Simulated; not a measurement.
# Ge7I: a trial structure relaxed, part 2 of 4

Where does this trial cell of Ge7I go when cell and atoms are let free?

DFT PBE, scalar-relativistic, plane waves, PAW. The steps go on from the part before.

## (3) Rough relaxation on the coarse mesh

input.yaml reads:

```yaml
crystal:
  lattice:
    - [6.82759498, 0.0, 0.0]
    - [-3.41379749, 5.9128707, 0.0]
    - [0.0, 0.0, 5.44206785]
  atoms:
    - { symbol: Ge, position: [0.49962774, 0.99925548, 0.0] }
    - { symbol: Ge, position: [0.49962774, 0.50037226, 0.0] }
    - { symbol: Ge, position: [0.00074452, 0.50037226, 0.0] }
    - { symbol: Ge, position: [0.33925226, 0.16962613, 0.5] }
    - { symbol: Ge, position: [0.83037387, 0.16962613, 0.5] }
    - { symbol: Ge, position: [0.83037387, 0.66074774, 0.5] }
    - { symbol: Ge, position: [0.33333333, 0.66666667, 0.5] }
    - { symbol: I, position: [0.0, 0.0, 0.0] }
basis:
  ecutwfc: 420
kpoints:
  mp_grid: { grid: [3, 3, 4] }
hamiltonian:
  xc: pbe
scf:
  occupations: { method: gaussian, width: 0.1 }
  lower_state_search: "off"
output:
  forces: true
  stress: true
  eigenvalues: true
relax:
  adjacent_minimum: "off"
  f_tol: 0.04
  max_steps: 70
  cell: { stress_tol: 0.4 }
```

Launch:

```console
> dft run input.yaml --threads 1 --pin off --max-ram 2560MiB --backend cpu --events-out ev --progress --plain --runs-dir out
```

Log:

```text
Warning: RAYON_NUM_THREADS=1 ignored (pool sized by the plan → 1); use --threads N
Engine: dft, x86_64-unknown-linux-gnu
Pseudopotentials: kind: paw
Pseudopotential: Ge, paw, valence charge 14, recommended cutoff 420 eV (normal), Ge.paw
Pseudopotential: I, paw, valence charge 17, recommended cutoff 420 eV (normal), I.paw
Functional definition: PBE
  parameter kappa = 0.804
  parameter beta = 0.06672455060314922
  exchange = pbe_x(kappa = kappa, mu = beta*pi^2/3)
  correlation = pbe_c(beta = beta)
Crystal: 8 atoms, lattice volume = 219.700 Å³
Basis set: ecut = 420 eV, 4315 PW (Γ), exchange–correlation on 96×96×80 points (8 copies of the dense FFT grid, shifted against one another)
Bands: 69, of which v1, the nominal top of the filled ones, is band 58 counted from 1 (57 counted from 0)
Symmetry: 12 space group operations
Space group: P-6m2 (ITA 187), of the structure as read, at distance tolerance 6.0e-5 Å
k-points: 9 of 36 (time reversal used)
Non-local potential: Ge, projectors of the file, l = 0: 2, l = 1: 2, l = 2: 3, l = 3: 1
Non-local potential: I, projectors of the file, l = 0: 2, l = 1: 2, l = 2: 2, l = 3: 2
PAW form: soft (Blöchl's): semilocal exchange-correlation on the pseudo side does not see the compensation charge
PAW one-centre angular grid: Ge, 590 points (default); XC on 64 Gauss nodes
PAW one-centre angular grid: I, 590 points (default); XC on 64 Gauss nodes
Initial density: superposition of atomic densities (neutral atoms: chi_scale 0, normalization atom), corrected by the library's trained network
Initial wavefunctions: pseudopotential atomic-orbital guess
Functional: x = pbe(κ = 0.804, μ = 0.2195149727645171), c = pbe(β = 0.06672455060314922)
SCF iter   1: F=—  HF=-37572.510812 eV  |F-HF|=—  |Δ(HF+E_count)|=         —  Δρ=2.98e-3  dr2=9.69e-2  ethr=1.77e-3  ⟨swp⟩=7.0  Hψ=2267  notcnv=0
preconditioner: auto → Kerker (q_TF=auto, 2.449 Å⁻¹)  [metal: Δε(μ)=0.049 eV  Ē_g=20.233 eV  σ=0.100 eV  W_gap=0.27  n_scr=58 (ndim 8)  ℏωp=25.7 eV  f_vac=0.000  D(μ)=4.54/eV (n_scr^D=26)]
SCF iter   2: F=—  HF=-37572.495695 eV  |F-HF|=—  |Δ(HF+E_count)|=   1.51e-2  Δρ=1.97e-3  dr2=4.39e-2  ethr=8.43e-5  ⟨swp⟩=1.2  Hψ=723  notcnv=0  defer=1
SCF iter   3: F=—  HF=-37572.487290 eV  |F-HF|=—  |Δ(HF+E_count)|=   8.41e-3  Δρ=6.71e-4  dr2=1.20e-3  ethr=3.82e-5  ⟨swp⟩=2.1  Hψ=721  notcnv=0  defer=1
SCF iter   4: F=—  HF=-37572.486716 eV  |F-HF|=—  |Δ(HF+E_count)|=   5.73e-4  Δρ=3.44e-4  dr2=4.75e-4  ethr=1.04e-6  ⟨swp⟩=2.0  Hψ=1084  notcnv=0  defer=1
SCF iter   5: F=—  HF=-37572.486719 eV  |F-HF|=—  |Δ(HF+E_count)|=   2.51e-6  Δρ=1.57e-4  dr2=1.09e-4  ethr=4.13e-7  ⟨swp⟩=2.0  Hψ=1090  notcnv=0  defer=1
SCF iter   6: F=—  HF=-37572.486681 eV  |F-HF|=—  |Δ(HF+E_count)|=   3.75e-5  Δρ=6.67e-5  dr2=2.08e-5  ethr=9.44e-8  ⟨swp⟩=2.0  Hψ=1096  notcnv=0  defer=1
SCF iter   7: F=—  HF=-37572.486600 eV  |F-HF|=—  |Δ(HF+E_count)|=   8.17e-5  Δρ=1.53e-5  dr2=1.12e-6  ethr=1.81e-8  ⟨swp⟩=2.0  Hψ=1120  notcnv=0  defer=2
SCF iter   8: F=—  HF=-37572.486600 eV  |F-HF|=—  |Δ(HF+E_count)|=   1.47e-7  Δρ=1.17e-5  dr2=3.81e-7  ethr=9.70e-10  ⟨swp⟩=2.0  Hψ=1052  notcnv=0  defer=2
SCF iter   9: F=-37572.486599 eV  HF=-37572.486599 eV  |F-HF|=1.71e-8  |Δ(HF+E_count)|=   2.95e-7  Δρ=3.37e-6  dr2=5.35e-8  ethr=8.70e-11  ⟨swp⟩=8.3  Hψ=3349  notcnv=0
SCF 1 converged in 9 iterations: F = -37572.486599 eV  dr2 = 5.35e-8
relax step   1: F+E_penalty+E_count = -37572.48659938 eV  Δ(F+E_penalty+E_count) = +0.000e0 eV  max|allowed force component| = 2.172e-1 eV/Å  Δτ_max = 0.0000 Å  P = -7.759 GPa  Ω = 219.700 Å³  (9 SCF iters, dr2 threshold 1.00e-7 eV, accepted)
Crystal: 8 atoms, lattice volume = 189.669 Å³
Basis set: ecut = 420 eV, 3689 PW (Γ), exchange–correlation on 96×96×80 points (8 copies of the dense FFT grid, shifted against one another)
Initial density: handed on by an earlier stage of this run
Initial wavefunctions: those handed on with the density
iter 1 solved again at ethr=4.22e-4 eV; its pass at ethr=3.10e-3 eV (dr2=4.85e-1 eV) is discarded
SCF iter   1: F=—  HF=-37573.818735 eV  |F-HF|=—  |Δ(HF+E_count)|=         —  Δρ=7.21e-3  dr2=4.81e-1  ethr=4.22e-4  ⟨swp⟩=1.2  Hψ=2930  notcnv=0
preconditioner: auto → Kerker (q_TF=auto, 2.510 Å⁻¹)  [metal: Δε(μ)=0.038 eV  Ē_g=20.638 eV  σ=0.100 eV  W_gap=0.21  n_scr=46 (ndim 8)  ℏωp=27.6 eV  f_vac=0.000  D(μ)=4.32/eV (n_scr^D=26)]
SCF iter   2: F=—  HF=-37573.746790 eV  |F-HF|=—  |Δ(HF+E_count)|=   7.19e-2  Δρ=4.14e-3  dr2=1.76e-1  ethr=4.18e-4  ⟨swp⟩=1.8  Hψ=674  notcnv=0
SCF iter   3: F=—  HF=-37573.707419 eV  |F-HF|=—  |Δ(HF+E_count)|=   3.94e-2  Δρ=1.21e-3  dr2=5.52e-3  ethr=1.53e-4  ⟨swp⟩=2.0  Hψ=803  notcnv=0
SCF iter   4: F=—  HF=-37573.706980 eV  |F-HF|=—  |Δ(HF+E_count)|=   4.39e-4  Δρ=6.64e-4  dr2=1.36e-3  ethr=4.80e-6  ⟨swp⟩=2.0  Hψ=1180  notcnv=0
SCF iter   5: F=—  HF=-37573.706553 eV  |F-HF|=—  |Δ(HF+E_count)|=   4.28e-4  Δρ=2.17e-4  dr2=1.99e-4  ethr=1.18e-6  ⟨swp⟩=2.0  Hψ=1055  notcnv=0
SCF iter   6: F=—  HF=-37573.706424 eV  |F-HF|=—  |Δ(HF+E_count)|=   1.28e-4  Δρ=6.22e-5  dr2=1.55e-5  ethr=1.73e-7  ⟨swp⟩=3.0  Hψ=1013  notcnv=0
SCF iter   7: F=—  HF=-37573.706429 eV  |F-HF|=—  |Δ(HF+E_count)|=   4.52e-6  Δρ=2.06e-5  dr2=1.14e-6  ethr=1.35e-8  ⟨swp⟩=2.6  Hψ=963  notcnv=0
SCF iter   8: F=-37573.706428 eV  HF=-37573.706429 eV  |F-HF|=7.10e-7  |Δ(HF+E_count)|=   1.52e-7  Δρ=1.27e-5  dr2=3.57e-7  ethr=6.96e-10  ⟨swp⟩=8.3  Hψ=2823  notcnv=0
SCF 2 converged in 8 iterations: F = -37573.706428 eV  dr2 = 3.57e-7
relax step   2: F+E_penalty+E_count = -37573.70642825 eV  Δ(F+E_penalty+E_count) = -1.220e0 eV  max|allowed force component| = 2.668e-1 eV/Å  Δτ_max = 0.0297 Å  P = -4.335 GPa  Ω = 189.669 Å³  energy of the carried Pulay correction = +4.346e-3 eV  (8 SCF iters, dr2 threshold 8.00e-7 eV, accepted)
Crystal: 8 atoms, lattice volume = 164.178 Å³
Basis set: ecut = 420 eV, 3215 PW (Γ), exchange–correlation on 96×96×80 points (8 copies of the dense FFT grid, shifted against one another)
iter 1 solved again at ethr=5.19e-4 eV; its pass at ethr=3.10e-3 eV (dr2=5.97e-1 eV) is discarded
SCF iter   1: F=—  HF=-37574.092186 eV  |F-HF|=—  |Δ(HF+E_count)|=         —  Δρ=9.30e-3  dr2=5.99e-1  ethr=5.19e-4  ⟨swp⟩=1.6  Hψ=2920  notcnv=0
preconditioner: auto → Kerker (q_TF=auto, 2.571 Å⁻¹)  [metal: Δε(μ)=0.030 eV  Ē_g=21.090 eV  σ=0.100 eV  W_gap=0.16  n_scr=46 (ndim 8)  ℏωp=29.7 eV  f_vac=0.000  D(μ)=4.83/eV (n_scr^D=26)]
SCF iter   2: F=—  HF=-37574.008313 eV  |F-HF|=—  |Δ(HF+E_count)|=   8.39e-2  Δρ=5.41e-3  dr2=2.28e-1  ethr=5.19e-4  ⟨swp⟩=2.0  Hψ=714  notcnv=0
SCF iter   3: F=—  HF=-37573.960461 eV  |F-HF|=—  |Δ(HF+E_count)|=   4.79e-2  Δρ=1.52e-3  dr2=7.48e-3  ethr=1.98e-4  ⟨swp⟩=2.0  Hψ=809  notcnv=0
SCF iter   4: F=—  HF=-37573.959462 eV  |F-HF|=—  |Δ(HF+E_count)|=   9.98e-4  Δρ=7.82e-4  dr2=1.63e-3  ethr=6.50e-6  ⟨swp⟩=2.0  Hψ=1117  notcnv=0
SCF iter   5: F=—  HF=-37573.958973 eV  |F-HF|=—  |Δ(HF+E_count)|=   4.89e-4  Δρ=2.48e-4  dr2=2.12e-4  ethr=1.41e-6  ⟨swp⟩=2.0  Hψ=1007  notcnv=0
SCF iter   6: F=—  HF=-37573.958846 eV  |F-HF|=—  |Δ(HF+E_count)|=   1.27e-4  Δρ=9.22e-5  dr2=2.10e-5  ethr=1.85e-7  ⟨swp⟩=2.0  Hψ=1030  notcnv=0
SCF iter   7: F=—  HF=-37573.958851 eV  |F-HF|=—  |Δ(HF+E_count)|=   4.63e-6  Δρ=2.38e-5  dr2=1.03e-6  ethr=1.83e-8  ⟨swp⟩=2.0  Hψ=1044  notcnv=0
SCF iter   8: F=-37573.958850 eV  HF=-37573.958851 eV  |F-HF|=5.89e-7  |Δ(HF+E_count)|=   1.95e-7  Δρ=1.25e-5  dr2=2.04e-7  ethr=6.96e-10  ⟨swp⟩=8.1  Hψ=2770  notcnv=0
SCF 3 converged in 8 iterations: F = -37573.958850 eV  dr2 = 2.04e-7
relax step   3: F+E_penalty+E_count = -37573.95885019 eV  Δ(F+E_penalty+E_count) = -2.524e-1 eV  max|allowed force component| = 6.378e-2 eV/Å  Δτ_max = 0.1133 Å  P = +3.418 GPa  Ω = 164.178 Å³  energy of the carried Pulay correction = +8.571e-3 eV  (8 SCF iters, dr2 threshold 8.00e-7 eV, accepted)
[... 12 lines left out ...]
relax step   4: F+E_penalty+E_count = -37574.13611687 eV  Δ(F+E_penalty+E_count) = -1.773e-1 eV  max|allowed force component| = 3.247e-1 eV/Å  Δτ_max = 0.0072 Å  P = -0.022 GPa  Ω = 172.472 Å³  energy of the carried Pulay correction = +7.136e-3 eV  (7 SCF iters, dr2 threshold 8.00e-7 eV, accepted)
[... 13 lines left out ...]
relax step   5: F+E_penalty+E_count = -37574.26854062 eV  Δ(F+E_penalty+E_count) = -1.324e-1 eV  max|allowed force component| = 8.937e-2 eV/Å  Δτ_max = 0.1125 Å  P = +0.831 GPa  Ω = 174.420 Å³  energy of the carried Pulay correction = +6.807e-3 eV  (8 SCF iters, dr2 threshold 8.00e-7 eV, accepted)
[... 14 lines left out ...]
relax step   6: F+E_penalty+E_count = -37574.19513681 eV  Δ(F+E_penalty+E_count) = +7.340e-2 eV  max|allowed force component| = 7.957e-1 eV/Å  Δτ_max = 0.1475 Å  P = +2.110 GPa  Ω = 180.974 Å³  energy of the carried Pulay correction = +5.726e-3 eV  (9 SCF iters, dr2 threshold 8.00e-7 eV, rejected (line search))
[... 16 lines left out ...]
relax step   7: F+E_penalty+E_count = -37574.33729972 eV  Δ(F+E_penalty+E_count) = -6.876e-2 eV  max|allowed force component| = 9.955e-2 eV/Å  Δτ_max = 0.0551 Å  P = -0.013 GPa  Ω = 179.458 Å³  energy of the carried Pulay correction = +5.973e-3 eV  (11 SCF iters, accepted)
[... 12 lines left out ...]
relax step   8: F+E_penalty+E_count = -37574.34564270 eV  Δ(F+E_penalty+E_count) = -8.343e-3 eV  max|allowed force component| = 1.826e-1 eV/Å  Δτ_max = 0.0936 Å  P = +0.254 GPa  Ω = 183.435 Å³  energy of the carried Pulay correction = +5.330e-3 eV  (7 SCF iters, dr2 threshold 8.00e-7 eV, accepted)
[... 10 lines left out ...]
relax step   9: F+E_penalty+E_count = -37574.36325518 eV  Δ(F+E_penalty+E_count) = -1.761e-2 eV  max|allowed force component| = 3.245e-2 eV/Å  Δτ_max = 0.0255 Å  P = -0.036 GPa  Ω = 182.221 Å³  energy of the carried Pulay correction = +5.525e-3 eV  (6 SCF iters, dr2 threshold 8.00e-7 eV, accepted)
Basis set: ecut = 420 eV, 3579 PW (Γ), exchange–correlation on 96×96×64 points (8 copies of the dense FFT grid, shifted against one another)
Initial wavefunctions: pseudopotential atomic-orbital guess (no wavefunctions were taken with the density)
iter 1 solved again at ethr=1.06e-7 eV; its pass at ethr=3.10e-3 eV (dr2=1.22e-4 eV) is discarded
SCF iter   1: F=—  HF=-37574.358197 eV  |F-HF|=—  |Δ(HF+E_count)|=         —  Δρ=1.19e-4  dr2=5.47e-6  ethr=1.06e-7  ⟨swp⟩=3.0  Hψ=4006  notcnv=0
preconditioner: auto → Kerker (q_TF=auto, 2.527 Å⁻¹)  [metal: Δε(μ)=0.041 eV  Ē_g=20.929 eV  σ=0.100 eV  W_gap=0.23  n_scr=44 (ndim 8)  ℏωp=28.2 eV  f_vac=0.000  D(μ)=5.15/eV (n_scr^D=32)]
SCF iter   2: F=—  HF=-37574.358295 eV  |F-HF|=—  |Δ(HF+E_count)|=   9.80e-5  Δρ=9.52e-5  dr2=6.84e-6  ethr=4.76e-9  ⟨swp⟩=2.0  Hψ=1094  notcnv=0
SCF iter   3: F=—  HF=-37574.358299 eV  |F-HF|=—  |Δ(HF+E_count)|=   3.66e-6  Δρ=3.68e-5  dr2=1.32e-6  ethr=4.76e-9  ⟨swp⟩=2.3  Hψ=883  notcnv=0
SCF iter   4: F=—  HF=-37574.358299 eV  |F-HF|=—  |Δ(HF+E_count)|=   1.97e-7  Δρ=5.69e-6  dr2=9.30e-8  ethr=1.15e-9  ⟨swp⟩=3.0  Hψ=1111  notcnv=0
SCF iter   5: F=—  HF=-37574.358299 eV  |F-HF|=—  |Δ(HF+E_count)|=   2.06e-8  Δρ=1.59e-6  dr2=1.24e-8  ethr=8.08e-11  ⟨swp⟩=2.0  Hψ=1094  notcnv=0
SCF iter   6: F=-37574.358299 eV  HF=-37574.358299 eV  |F-HF|=8.73e-10  |Δ(HF+E_count)|=   1.08e-9  Δρ=6.58e-7  dr2=1.90e-9  ethr=4.45e-12  ⟨swp⟩=5.0  Hψ=2383  notcnv=0
SCF 10 converged in 6 iterations: F = -37574.358299 eV  dr2 = 1.90e-9
relax step  10: F+E_penalty+E_count = -37574.35829886 eV  Δ(F+E_penalty+E_count) = +4.956e-3 eV  max|allowed force component| = 3.226e-2 eV/Å  Δτ_max = 0.0000 Å  P = -0.040 GPa  Ω = 182.221 Å³  stress off target by 8.31e-2 GPa  SCF on the basis re-selected at this cell (its energy is not comparable with the rows above)  (6 SCF iters)
basis re-selected at this cell: Δ(F+E_penalty+E_count) = +4.956e-3 eV, ΔP = -0.003 GPa vs the last step (what re-selecting the basis moved, of the pressure what is left beyond the Pulay correction that the steps carried, after the strain that the cell walked since its last selection, with what the two solves' SCF thresholds leave and, on support functions, any second-order correction that the steps lacked; it is no measure of the basis error at this ecutwfc). The dense FFT grid was sized anew with the basis: this SCF ran on 48×48×32 points, the steps before it on 48×48×40, so part of this shift can come from that change (see relax.cell in the input reference). This SCF's stress stands 8.31e-2 GPa from its target on what of the cell is left free (relax.cell.stress_tol is 4.00e-1 GPa) and its largest allowed force component is 3.23e-2 eV/Å (relax.f_tol is 4.00e-2 eV/Å): within both
SCF converged after 6 iterations
Free energy (F): -37574.358299 eV
Harris-Foulkes:  -37574.358299 eV  (|F-HF|=8.73e-10)
Internal energy: -37574.332534 eV  (E = F + TS)
E sigma→0 (E₀):  -37574.345416 eV
Entropy (-TS):   -0.025765 eV (-3.221 meV/atom)
Fermi energy:    9.415470 eV
--- Per-component energies (eV) ---
  E_band       = -1299.016042
  E_kinetic    = 955.497310
  E_local      = -18016.120523  (includes V_loc(G=0)·N_el)
  E_nonlocal   = 2810.520630
  E_hartree    = 8039.336528
  E_xc         = -654.561812
  E_vxc        = -576.388233  (∫ρ·V_xc dr)
  E_paw        = -18924.894721  (= ΣΔE_a)
  E_vpaw       = -2551.201013  (= ΣTr[D̂ρ^β])
  E_aug_tail   = 0.002063  (compensation charges beyond the density's cutoff)
  E_ewald      = -11784.112008
  E_smearing   = -0.025765  (= −TS)
  E_closure    = -0.000000  (closes the sum)
  Σ components = -37574.358299   (vs F -37574.358299, Δ=0.00e0)
--- Forces (eV/Å), atoms counted from 1 ---
  atom   1  Ge     0.00000000    -0.02706741     0.00000000
  atom   2  Ge    -0.02344106     0.01353370     0.00000000
  atom   3  Ge     0.02344106     0.01353370     0.00000000
  atom   4  Ge    -0.02794068    -0.01613156     0.00000000
  atom   5  Ge     0.02794068    -0.01613156     0.00000000
  atom   6  Ge     0.00000000     0.03226311     0.00000000
  atom   7  Ge    -0.00000000     0.00000000     0.00000000
  atom   8  I     -0.00000000     0.00000000     0.00000000
  max |Σ_I F_I| component: 1.43e-16 eV/Å
--- Stress (GPa, compression-positive) ---
       -0.018011       0.000000       0.000000
        0.000000      -0.018011       0.000000
        0.000000       0.000000      -0.083149
  P = ⅓ Tr σ = -0.0397 GPa (-0.397 kbar)
--- Band table (eV; the first three rows and the last of 9) ---
  k-point 0: bands = ["-36.5433", "-36.5344", "-36.5344", "-36.5086", "-36.5086", "-15.7282", "-15.7280", "-15.7280", "-15.7266", "-15.7266", "-15.3395", "-15.3372", "-15.3372", "-15.3365", "-15.3272", "-15.3179", "-15.3179", "-15.3046", "-15.3046", "-15.3045", "-15.2873", "-15.2873", "-15.2762", "-15.2704", "-15.2704", "-15.2556", "-15.2506", "-15.2506", "-15.2413", "-15.2413", "-15.2399", "-15.2248", "-15.2248", "-15.2212", "-15.2101", "-15.2083", "-15.2083", "-15.1992", "-15.1992", "-15.1861", "-4.5791", "-2.3457", "0.2797", "0.2797", "1.3028", "2.7982", "2.7982", "3.1540", "4.5055", "6.3844", "6.3844", "7.0385", "7.0662", "8.0985", "8.0985", "8.4409", "8.4409", "8.5077", "9.8089", "10.1045", "10.1045", "10.4178", "11.5475", "11.5475", "11.8883", "11.8883", "14.2871", "14.2871", "14.3942"]
  k-point 1: bands = ["-36.5432", "-36.5344", "-36.5344", "-36.5086", "-36.5086", "-15.7280", "-15.7280", "-15.7276", "-15.7266", "-15.7266", "-15.3367", "-15.3354", "-15.3354", "-15.3260", "-15.3250", "-15.3250", "-15.3186", "-15.3050", "-15.3050", "-15.2972", "-15.2945", "-15.2945", "-15.2779", "-15.2718", "-15.2718", "-15.2638", "-15.2463", "-15.2463", "-15.2409", "-15.2374", "-15.2374", "-15.2311", "-15.2311", "-15.2187", "-15.2119", "-15.2080", "-15.2080", "-15.2050", "-15.1868", "-15.1868", "-4.4016", "-2.0819", "0.7001", "0.7001", "0.9050", "1.5615", "2.9888", "2.9888", "4.5564", "4.5564", "4.9847", "6.4271", "6.9361", "6.9361", "7.7430", "9.3733", "9.3733", "9.4332", "10.8726", "10.9274", "10.9274", "11.8867", "12.2287", "12.2287", "13.9681", "13.9681", "14.2084", "14.2084", "14.2288"]
  k-point 2: bands = ["-36.5432", "-36.5344", "-36.5344", "-36.5086", "-36.5086", "-15.7279", "-15.7279", "-15.7271", "-15.7266", "-15.7266", "-15.3363", "-15.3363", "-15.3305", "-15.3257", "-15.3257", "-15.3222", "-15.3056", "-15.3056", "-15.3039", "-15.3010", "-15.3010", "-15.2923", "-15.2757", "-15.2757", "-15.2743", "-15.2626", "-15.2515", "-15.2515", "-15.2441", "-15.2377", "-15.2377", "-15.2300", "-15.2264", "-15.2252", "-15.2252", "-15.2103", "-15.1958", "-15.1958", "-15.1859", "-15.1859", "-4.1984", "-1.4864", "-0.6133", "1.8789", "1.8913", "1.8913", "1.9354", "1.9354", "4.2374", "4.3594", "4.3594", "5.3619", "5.5357", "5.5357", "9.6314", "9.6314", "10.2786", "11.5632", "11.5632", "12.0823", "12.1810", "12.2667", "12.3306", "12.4600", "13.6617", "13.6617", "13.9637", "13.9637", "14.5771"]
  k-point 8: bands = ["-36.5432", "-36.5344", "-36.5344", "-36.5086", "-36.5086", "-15.7278", "-15.7278", "-15.7269", "-15.7264", "-15.7262", "-15.3360", "-15.3354", "-15.3284", "-15.3251", "-15.3245", "-15.3203", "-15.3064", "-15.3038", "-15.3020", "-15.3010", "-15.2988", "-15.2898", "-15.2771", "-15.2759", "-15.2747", "-15.2634", "-15.2531", "-15.2525", "-15.2431", "-15.2387", "-15.2378", "-15.2328", "-15.2260", "-15.2259", "-15.2257", "-15.2128", "-15.1967", "-15.1965", "-15.1879", "-15.1864", "-4.1124", "-1.0411", "-0.8466", "0.5849", "0.9741", "0.9782", "2.0481", "2.7106", "5.2557", "5.4034", "5.7843", "7.2266", "7.4551", "7.5960", "7.8674", "7.9403", "8.2531", "9.1903", "9.7583", "10.2870", "10.7088", "11.0396", "11.6251", "11.8341", "12.8666", "13.3889", "14.0156", "14.7214", "14.8704"]
--- Relaxed structure (9 steps of the walk, 8 accepted, 1 SCFs on fresh bases) ---
  F+E_penalty+E_count = -37574.35829886 eV   max|allowed force component| = 3.226e-2 eV/Å   (the final SCF, on the basis selected at the relaxed cell)
  cell:  # Å, volume = 182.2208 Å³
    - [6.757396929544421, -2.3244859817753723e-33, 0.0]
    - [-3.3786984647722105, 5.852077404440433, 0.0]
    - [0.0, 0.0, 4.607956549629568]
  atoms:
    - { symbol: Ge, position: [0.5231906575644956, 1.046381315128991, 0.0] }
    - { symbol: Ge, position: [0.5231906575644953, 0.47680934243550455, 0.0] }
    - { symbol: Ge, position: [-0.04638131512899085, 0.47680934243550455, 0.0] }
    - { symbol: Ge, position: [0.3904340656737416, 0.19521703283687084, 0.49999999999999994] }
    - { symbol: Ge, position: [0.8047829671631292, 0.19521703283687084, 0.49999999999999994] }
    - { symbol: Ge, position: [0.804782967163129, 0.6095659343262583, 0.49999999999999994] }
    - { symbol: Ge, position: [0.33333333333333337, 0.6666666666666666, 0.49999999999999994] }
    - { symbol: I, position: [1.8126821566067947e-17, -2.5819152753634504e-17, 0.0] }
```

Run time: 1.7 min. Hardware: 1 thread of Intel Xeon Platinum 8488C (Sapphire Rapids), shared host; peak memory 0.55 GiB.

Step by step:

```csv
step,E - E(step 1) (eV/cell),largest force component (eV/Å),pressure (GPa),volume (Å³)
1,0.0000,0.2172,-7.76,219.70
2,-1.2198,0.2668,-4.33,189.67
3,-1.4723,0.0638,3.42,164.18
4,-1.6495,0.3247,-0.02,172.47
5,-1.7819,0.0894,0.83,174.42
6,-1.7085,0.7957,2.11,180.97
7,-1.8507,0.0995,-0.01,179.46
8,-1.8590,0.1826,0.25,183.44
9,-1.8767,0.0324,-0.04,182.22
10,-1.8717,0.0323,-0.04,182.22
```

Step 1 is the start. Step 10 repeats the geometry before it on a plane-wave basis chosen anew for that cell, so its energy need not be comparable with the rows above. Step 6 was tried and not accepted.

|  | before | after | change |
| --- | --- | --- | --- |
| a (Å) | 6.828 | 6.757 | -1.0 % |
| b (Å) | 6.828 | 6.757 | -1.0 % |
| c (Å) | 5.442 | 4.608 | -15.3 % |
| volume (Å³/atom) | 27.46 | 22.78 | -17.1 % |
| shortest distance (Å) | 3.351 | 2.800 | -16.4 % |
| space group (0.01 Å) | P-6m2 | P-6m2 | same |

Forces and stress were held to the start's 12 operations: a distortion of lower symmetry was not tested.

(Part 2 of 4 ends here.)
